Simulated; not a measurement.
Run this with the Python package of the program (0.2.0) and show what comes out.

The script, `fold.py`:
```python
"""A supercell of ThGe must give the energy of the small cell."""

import warnings

import dft
from ase import Atoms
from tabulate import tabulate

warnings.simplefilter("ignore", dft.DeckWarning)

atoms = Atoms(
    ["Th", "Ge"],
    scaled_positions=[
        [0.5, 0.5, 0.5],
        [0.0, 0.0, 0.0],
    ],
    cell=[
        [0.0, 3.023, 3.023],
        [3.023, 0.0, 3.023],
        [3.023, 3.023, 0.0],
    ],
    pbc=True,
)
structure = dft.Crystal.from_ase(atoms)

# the mesh shrinks as the cell grows, so that all cells sample the same points
mesh = (4, 4, 4)
rows = []
for repeats in [(1, 1, 1), (1, 2, 1), (2, 2, 1)]:
    calculation = (
        structure.supercell(*repeats).calculation()
        .functional("r2scan")
        .basis(21 * dft.Ha)
        .occupations(dft.OccupationsMethod.COLD, width=0.05)
        .kpoints(*(k // n for k, n in zip(mesh, repeats)))
    )
    summary = calculation.run(threads=1).report
    n = len(summary["lattice"]["sites"])
    rows.append((repeats, n, summary["free_energy_ev"] / n, summary["fermi_energy_ev"], summary["n_kpoints"], summary["n_symmetry_ops"]))
print(tabulate(rows, headers=["repeats", "atoms", "F/atom eV", "Fermi level eV", "k-points", "symmetry operations"], floatfmt=".4f", tablefmt="plain"))
```

```console
$ python fold.py
repeats      atoms    F/atom eV    Fermi level eV    k-points    symmetry operations
(1, 1, 1)        2   -8774.6126           11.9740           8                     48
(1, 2, 1)        4   -8774.6126           11.9741           8                     24
(2, 2, 1)        8   -8774.6126           11.9741           8                     32
```

What to keep in mind:
- Absolute energies stand on the zero of these potentials, so only differences at equal settings mean something.
- For a metal this k-point mesh is coarse: on a finer one energies can move by several to tens of meV an atom and pressures by half a GPa or more, differences at one mesh by less.
- Spin-orbit coupling, which matters for elements this heavy, is left out.
- The structure is a deposited one; some such entries were measured under pressure or heat, so a shift against it needn't be the functional's error alone.
- The count of operations in a supercell holds its pure translations too, and an uneven repeat can lower the point group.
- Wall time of the script: 38 s on 1 thread of Arm Neoverse V1 (shared host), peak memory 1.3 GiB.

(Lines on the test bed's own set-up are left out of the output.)
